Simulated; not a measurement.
**SrRh2 (Fd-3m): further runs on one cell**

Aim: for SrRh2 (Fd-3m) in the cell below, make these runs: field gradients and densities at the nuclei; the cell as listed in the source.

The COD entry's cell or inner coordinates are ideal or old and differ from later refinements, so a difference from it is no clean test against experiment.

Program: an electronic-structure code. Level of theory: DFT PBE, scalar-relativistic, plane waves, PAW. These are calculated values, not measurements.

## 1. Starting point

The structure is cubic, space group Fd-3m (No. 227). Conventional cell: a = 7.752 Å, b = 7.752 Å, c = 7.752 Å, α = 90.00°, β = 90.00°, γ = 90.00°. Around Sr (site symmetry -43m) lie 12 Rh at 3.21 Å and 4 Sr at 3.36 Å. Rh (site symmetry -3m) has 6 Rh at 2.74 Å as nearest neighbours.

Structure file:

```xyz
6
Lattice="0.0000 3.8758 3.8758 3.8758 0.0000 3.8758 3.8758 3.8758 0.0000" Properties=species:S:1:pos:R:3 pbc="T T T"
Sr    0.0000    0.0000    0.0000
Sr    1.9379    1.9379    1.9379
Rh    4.8447    4.8447    4.8447
Rh    4.8447    2.9068    2.9068
Rh    2.9068    2.9068    4.8447
Rh    2.9068    4.8447    2.9068
```

An earlier run at PBE left this cell at 19.407 Å³/atom and 0.00 GPa (10×10×10 mesh).

## 2. Field gradients and densities at the nuclei

Input file input.yaml:

```yaml
crystal:
  lattice:
    - [0.0, 3.8757898961, 3.8757898961]
    - [3.8757898961, 0.0, 3.8757898961]
    - [3.8757898961, 3.8757898961, 0.0]
  atoms:
    - { symbol: Sr, position: [0.0, 0.0, 0.0] }
    - { symbol: Sr, position: [0.25, 0.25, 0.25] }
    - { symbol: Rh, position: [0.625, 0.625, 0.625] }
    - { symbol: Rh, position: [0.125, 0.625, 0.625] }
    - { symbol: Rh, position: [0.625, 0.625, 0.125] }
    - { symbol: Rh, position: [0.625, 0.125, 0.625] }
basis:
  ecutwfc: 420
  ecutrho_ratio: 4
kpoints:
  mp_grid: { grid: [10, 10, 10] }
hamiltonian:
  xc: pbe
scf:
  occupations: { method: gaussian, width: 0.05 }
output:
  forces: true
  stress: true
  eigenvalues: true
  efg: { contact_densities: true, quadrupole_moments_barn: { Sr: 0.305 } }
```

The run is started by

```console
$ dft run input.yaml --threads 2 --pin off --max-ram 5120MiB --backend cpu --events-out ev --progress --plain --runs-dir out
```

The log of the run (excerpt; [...] marks lines left out):

```text
Warning: RAYON_NUM_THREADS=2 ignored (pool sized by the plan → 2); use --threads N
Sr, Rh: output.efg is read without spin–orbit coupling, which moves field gradients at and beside such atoms by some per cent and up to a factor of two; PAW files take it under magnetization.noncollinear and magnetization.spin_orbit
[...]
Pseudopotentials: kind: paw
Pseudopotential: Sr, paw, valence charge 10, recommended cutoff 420 eV (normal), Sr.paw
Pseudopotential: Rh, paw, valence charge 17, recommended cutoff 420 eV (normal), Rh.paw
Functional definition: PBE
[...]
Crystal: 6 atoms, lattice volume = 116.442 Å³
Basis set: ecut = 420 eV, 2229 PW (Γ), exchange–correlation on 80×80×80 points (8 copies of the dense FFT grid, shifted against one another)
Bands: 53, of which v1, the nominal top of the filled ones, is band 44 counted from 1 (43 counted from 0)
Symmetry: 48 space group operations
Space group: Fd-3m (ITA 227), of the structure as read, at distance tolerance 4.9e-5 Å
k-points: 47 of 1000
[...]
SCF iter   1: F=—  HF=-32701.419306 eV  |F-HF|=—  |Δ(HF+E_count)|=         —  Δρ=1.40e-2  dr2=1.32e-1  ethr=1.77e-3  ⟨swp⟩=8.0  Hψ=10612  notcnv=0  defer=31
[...]
SCF iter   6: F=-32701.407414 eV  HF=-32701.407414 eV  |F-HF|=1.36e-8  |Δ(HF+E_count)|=   7.54e-8  Δρ=5.29e-6  dr2=3.38e-8  ethr=1.14e-10  ⟨swp⟩=9.3  Hψ=12076  notcnv=0
[...]
SCF converged after 6 iterations
Free energy (F): -32701.407414 eV
[...]
E sigma→0 (E₀):  -32701.402580 eV
Entropy (-TS):   -0.009668 eV (-1.611 meV/atom)
Fermi energy:    14.835593 eV
[...]
--- Forces (eV/Å), atoms counted from 1 ---
  atom   1  Sr    -0.00000000     0.00000000    -0.00000000
  atom   2  Sr     0.00000000    -0.00000000     0.00000000
  atom   3  Rh     0.00000000    -0.00000000     0.00000000
  atom   4  Rh     0.00000000     0.00000000    -0.00000000
  atom   5  Rh     0.00000000    -0.00000000     0.00000000
  atom   6  Rh     0.00000000     0.00000000    -0.00000000
[...]
--- Stress (GPa, compression-positive) ---
        0.001527      -0.000000       0.000000
       -0.000000       0.001527       0.000000
        0.000000       0.000000       0.001527
  P = ⅓ Tr σ = 0.0015 GPa (0.015 kbar)
--- PAW observables at the nuclei: V_zz in 10²¹ V/m², potentials from the cell's mean, atoms counted from 1 ---
  atom   1  Sr V_zz =    -0.000000   η = 0.0000   by run symmetry: forbidden   C_q = -0.0000 MHz
            electrostatic potential = -5516.964164 V   contact ρ = 401077.307957 e/Å³
  atom   2  Sr V_zz =    -0.000000   η = 0.0000   by run symmetry: forbidden   C_q = -0.0000 MHz
            electrostatic potential = -5516.964164 V   contact ρ = 401077.307957 e/Å³
[...]
            electrostatic potential = -7022.836056 V   contact ρ = 789894.748321 e/Å³
[...]
            electrostatic potential = -7022.836056 V   contact ρ = 789894.748321 e/Å³
[...]
            electrostatic potential = -7022.836056 V   contact ρ = 789894.748321 e/Å³
[...]
            electrostatic potential = -7022.836056 V   contact ρ = 789894.748321 e/Å³
--- Band table (eV; the first three rows and the last of 47) ---
[...]
```

It took 3 s on 2 threads of AMD EPYC 9R45 (Zen 5), shared host; peak memory 0.59 GiB.

This gives: volume 19.407 Å³/atom, pressure 0.00 GPa, a metal on this mesh.

```csv
site,Vzz (10²¹ V/m²),η,isotope,CQ (MHz)
Sr1,0.000,0.00,87Sr,0.00
Sr2,0.000,0.00,87Sr,0.00
Rh3,0.091,0.00,-,-
Rh4,0.091,0.00,-,-
Rh5,0.091,0.00,-,-
Rh6,0.091,0.00,-,-
```

## 3. The cell as listed in the source

input.yaml, as its differences from that of step 2:

```diff
@@ -2,5 +2,5 @@
   lattice:
-    - [0.0, 3.8757898961, 3.8757898961]
-    - [3.8757898961, 0.0, 3.8757898961]
-    - [3.8757898961, 3.8757898961, 0.0]
+    - [0.0, 3.8475, 3.8475]
+    - [3.8475, 0.0, 3.8475]
+    - [3.8475, 3.8475, 0.0]
   atoms:
@@ -25,2 +25,3 @@
   eigenvalues: true
+  populations: true
   efg: { contact_densities: true, quadrupole_moments_barn: { Sr: 0.305 } }
```

The run is started by

```console
$ dft run input.yaml --threads 2 --pin off --max-ram 5120MiB --backend cpu --events-out ev --progress --plain --runs-dir out
```

The log of the run:

```text
Warning: RAYON_NUM_THREADS=2 ignored (pool sized by the plan → 2); use --threads N
Sr, Rh: output.efg is read without spin–orbit coupling, which moves field gradients at and beside such atoms by some per cent and up to a factor of two; PAW files take it under magnetization.noncollinear and magnetization.spin_orbit
Engine: dft, x86_64-unknown-linux-gnu
[... 4 set-up lines as earlier in the session ...]
  parameter kappa = 0.804
  parameter beta = 0.06672455060314922
  exchange = pbe_x(kappa = kappa, mu = beta*pi^2/3)
  correlation = pbe_c(beta = beta)
Crystal: 6 atoms, lattice volume = 113.911 Å³
Basis set: ecut = 420 eV, 2229 PW (Γ), exchange–correlation on 80×80×80 points (8 copies of the dense FFT grid, shifted against one another)
Bands: 53, of which v1, the nominal top of the filled ones, is band 44 counted from 1 (43 counted from 0)
[... 1 set-up line as earlier in the session ...]
Space group: Fd-3m (ITA 227), of the structure as read, at distance tolerance 4.8e-5 Å
k-points: 47 of 1000
Non-local potential: Sr, projectors of the file, l = 0: 3, l = 1: 2, l = 2: 2
Non-local potential: Rh, projectors of the file, l = 0: 3, l = 1: 2, l = 2: 2, l = 3: 1
PAW form: soft (Blöchl's): semilocal exchange-correlation on the pseudo side does not see the compensation charge
PAW one-centre angular grid: Sr, 110 points (default); XC on 64 Gauss nodes
PAW one-centre angular grid: Rh, 590 points (default); XC on 64 Gauss nodes
Initial density: superposition of atomic densities (neutral atoms: chi_scale 0, normalization atom), corrected by the library's trained network
Initial wavefunctions: pseudopotential atomic-orbital guess
Functional: x = pbe(κ = 0.804, μ = 0.2195149727645171), c = pbe(β = 0.06672455060314922)
SCF iter   1: F=—  HF=-32701.400172 eV  |F-HF|=—  |Δ(HF+E_count)|=         —  Δρ=1.42e-2  dr2=1.36e-1  ethr=1.77e-3  ⟨swp⟩=7.8  Hψ=10581  notcnv=0  defer=30
preconditioner: auto → Kerker (q_TF=auto, 2.613 Å⁻¹)  [metal: Δε(μ)=0.010 eV  Ē_g=7.906 eV  σ=0.050 eV  W_gap=0.11  n_scr=26 (ndim 8)  ℏωp=25.1 eV  f_vac=0.000  D(μ)=6.57/eV (n_scr^D=58)]
SCF iter   2: F=—  HF=-32701.389293 eV  |F-HF|=—  |Δ(HF+E_count)|=   1.09e-2  Δρ=6.17e-3  dr2=1.74e-2  ethr=1.55e-4  ⟨swp⟩=2.0  Hψ=3248  notcnv=0  defer=79
SCF iter   3: F=—  HF=-32701.387987 eV  |F-HF|=—  |Δ(HF+E_count)|=   1.31e-3  Δρ=1.12e-3  dr2=6.31e-4  ethr=1.98e-5  ⟨swp⟩=2.0  Hψ=2947  notcnv=0  defer=79
SCF iter   4: F=—  HF=-32701.388077 eV  |F-HF|=—  |Δ(HF+E_count)|=   9.01e-5  Δρ=1.95e-4  dr2=1.36e-5  ethr=7.17e-7  ⟨swp⟩=2.1  Hψ=3312  notcnv=0  defer=79
SCF iter   5: F=—  HF=-32701.388082 eV  |F-HF|=—  |Δ(HF+E_count)|=   5.19e-6  Δρ=4.25e-5  dr2=2.90e-6  ethr=1.55e-8  ⟨swp⟩=2.1  Hψ=4350  notcnv=0  defer=79
SCF iter   6: F=—  HF=-32701.388082 eV  |F-HF|=—  |Δ(HF+E_count)|=   2.34e-7  Δρ=6.70e-6  dr2=1.11e-7  ethr=3.30e-9  ⟨swp⟩=2.0  Hψ=3217  notcnv=0  defer=79
SCF iter   7: F=-32701.388082 eV  HF=-32701.388082 eV  |F-HF|=2.63e-8  |Δ(HF+E_count)|=   2.09e-8  Δρ=3.75e-6  dr2=3.26e-8  ethr=1.14e-10  ⟨swp⟩=9.6  Hψ=9718  notcnv=0
SCF 1 converged in 7 iterations: F = -32701.388082 eV  dr2 = 3.26e-8
SCF converged after 7 iterations
Free energy (F): -32701.388082 eV
Harris-Foulkes:  -32701.388082 eV  (|F-HF|=2.63e-8)
Internal energy: -32701.378627 eV  (E = F + TS)
E sigma→0 (E₀):  -32701.383355 eV
Entropy (-TS):   -0.009455 eV (-1.576 meV/atom)
Fermi energy:    15.249747 eV
--- Per-component energies (eV) ---
  E_band       = -782.204316
  E_kinetic    = 2791.724481
  E_local      = -9944.256872  (includes V_loc(G=0)·N_el)
  E_nonlocal   = 1831.524504
  E_hartree    = 3575.297915
  E_xc         = -1235.637050
  E_vxc        = -1440.047889  (∫ρ·V_xc dr)
  E_paw        = -19740.603247  (= ΣΔE_a)
  E_vpaw       = -1171.732062  (= ΣTr[D̂ρ^β])
  E_aug_tail   = 0.003451  (compensation charges beyond the density's cutoff)
  E_ewald      = -9979.431809
  E_smearing   = -0.009455  (= −TS)
  E_closure    = 0.000000  (closes the sum)
  Σ components = -32701.388082   (vs F -32701.388082, Δ=0.00e0)
--- Forces (eV/Å), atoms counted from 1 ---
  atom   1  Sr    -0.00000000     0.00000000    -0.00000000
  atom   2  Sr    -0.00000000     0.00000000     0.00000000
  atom   3  Rh     0.00000000    -0.00000000     0.00000000
  atom   4  Rh     0.00000000     0.00000000     0.00000000
  atom   5  Rh     0.00000000    -0.00000000    -0.00000000
  atom   6  Rh     0.00000000     0.00000000     0.00000000
  max |Σ_I F_I| component: 5.20e-18 eV/Å
--- Stress (GPa, compression-positive) ---
        2.498137      -0.000000      -0.000000
       -0.000000       2.498137       0.000000
       -0.000000       0.000000       2.498137
  P = ⅓ Tr σ = 2.4981 GPa (24.981 kbar)
--- PAW observables at the nuclei: V_zz in 10²¹ V/m², potentials from the cell's mean, atoms counted from 1 ---
  atom   1  Sr V_zz =    +0.000000   η = 0.0000   by run symmetry: forbidden   C_q = +0.0000 MHz
            electrostatic potential = -5517.490206 V   contact ρ = 401077.730932 e/Å³
  atom   2  Sr V_zz =    +0.000000   η = 0.0000   by run symmetry: forbidden   C_q = +0.0000 MHz
            electrostatic potential = -5517.490206 V   contact ρ = 401077.730932 e/Å³
  atom   3  Rh V_zz =    -0.386404   η = 0.0000   by run symmetry: allowed
            electrostatic potential = -7023.286668 V   contact ρ = 789896.845972 e/Å³
  atom   4  Rh V_zz =    -0.386404   η = 0.0000   by run symmetry: allowed
            electrostatic potential = -7023.286668 V   contact ρ = 789896.845972 e/Å³
  atom   5  Rh V_zz =    -0.386404   η = 0.0000   by run symmetry: allowed
            electrostatic potential = -7023.286668 V   contact ρ = 789896.845972 e/Å³
  atom   6  Rh V_zz =    -0.386404   η = 0.0000   by run symmetry: allowed
            electrostatic potential = -7023.286668 V   contact ρ = 789896.845972 e/Å³
--- Band table (eV; the first three rows and the last of 47) ---
  k-point 0: bands = ["-62.4600", "-62.3943", "-62.3943", "-62.3943", "-30.8636", "-30.4870", "-30.4870", "-30.4870", "-30.2996", "-30.2996", "-30.1773", "-30.1773", "-30.1773", "-30.1089", "-30.1089", "-30.1089", "-18.9416", "-18.7332", "-1.2969", "-1.2969", "-1.2969", "-0.7729", "-0.7729", "-0.7729", "9.4778", "11.0187", "11.3956", "11.3956", "11.3956", "12.2793", "12.2793", "12.8412", "12.8412", "12.8412", "14.8673", "14.8673", "14.8673", "14.9469", "14.9469", "14.9469", "15.0211", "15.0211", "16.4728", "16.4728", "16.7836", "16.7836", "16.7836", "17.1435", "17.1435", "17.1435", "17.6084", "19.6011", "19.6011"]
  k-point 1: bands = ["-62.4588", "-62.3955", "-62.3943", "-62.3943", "-30.8550", "-30.4879", "-30.4838", "-30.4838", "-30.2977", "-30.2977", "-30.1856", "-30.1785", "-30.1785", "-30.1129", "-30.1129", "-30.1088", "-18.9376", "-18.7371", "-1.3017", "-1.3017", "-1.2943", "-0.7797", "-0.7669", "-0.7669", "9.5689", "11.0996", "11.4283", "11.4440", "11.4440", "12.3084", "12.3084", "12.7939", "12.8517", "12.8517", "14.7533", "14.8035", "14.8035", "14.8655", "14.8655", "14.9396", "15.0008", "15.0008", "16.2081", "16.2081", "16.7835", "16.8433", "16.8433", "16.9125", "17.3339", "17.5000", "17.5000", "19.5395", "19.5395"]
  k-point 2: bands = ["-62.4554", "-62.3989", "-62.3943", "-62.3943", "-30.8314", "-30.4909", "-30.4754", "-30.4754", "-30.2917", "-30.2917", "-30.2080", "-30.1829", "-30.1829", "-30.1236", "-30.1236", "-30.1088", "-18.9263", "-18.7481", "-1.3137", "-1.3137", "-1.2939", "-0.7897", "-0.7518", "-0.7518", "9.8201", "11.3223", "11.5305", "11.5751", "11.5751", "12.3970", "12.3970", "12.6763", "12.8949", "12.8949", "14.4349", "14.5535", "14.5535", "14.7195", "14.7195", "14.9206", "14.9837", "14.9837", "15.6947", "15.6947", "16.0553", "16.7834", "17.2157", "17.2709", "17.2709", "17.9320", "17.9320", "19.3836", "19.3836"]
  k-point 46: bands = ["-62.4272", "-62.4272", "-62.3943", "-62.3943", "-30.6388", "-30.6388", "-30.4125", "-30.4125", "-30.2801", "-30.2801", "-30.2374", "-30.2374", "-30.1819", "-30.1819", "-30.1478", "-30.1478", "-18.8365", "-18.8365", "-1.4268", "-1.4268", "-1.0391", "-1.0391", "-0.6410", "-0.6410", "11.5977", "11.5977", "12.2437", "12.2437", "12.5298", "12.5298", "12.7345", "12.7345", "13.2963", "13.2963", "13.4407", "13.4407", "13.7891", "13.7891", "13.9176", "13.9176", "14.5437", "14.5437", "14.6993", "14.6993", "15.4231", "15.4231", "16.9013", "16.9013", "19.0894", "19.0894", "19.4340", "19.4340", "20.5820"]
--- Löwdin populations: 6 sites ---
  site symbol       q [e]
     0     Sr      8.5199
     1     Sr      8.5199
     2     Rh     17.4846
     3     Rh     17.4846
     4     Rh     17.4846
     5     Rh     17.4846
  spilling = 0.011610 (of n_electrons = 88.000000)
```

It took 3.3 s on 2 threads of AMD EPYC 9R45 (Zen 5), shared host; peak memory 0.62 GiB.

Result: volume 18.985 Å³/atom, pressure 2.50 GPa, metallic.

```csv
site,Vzz (10²¹ V/m²),η,isotope,CQ (MHz)
Sr1,0.000,0.00,87Sr,0.00
Sr2,0.000,0.00,87Sr,0.00
Rh3,-0.386,0.00,-,-
Rh4,-0.386,0.00,-,-
Rh5,-0.386,0.00,-,-
Rh6,-0.386,0.00,-,-
```

## 4. Summary of results

```
                            quantity                     value
              largest field gradient   0.09 × 10²¹ V/m² at Rh3
largest field gradient (listed cell)  -0.39 × 10²¹ V/m² at Rh3
         pressure at the listed cell                   2.5 GPa
```

**Reading.** At the listed cell this level shows 2.5 GPa: it wants a larger volume, 19.41 against 18.99 Å³/atom.
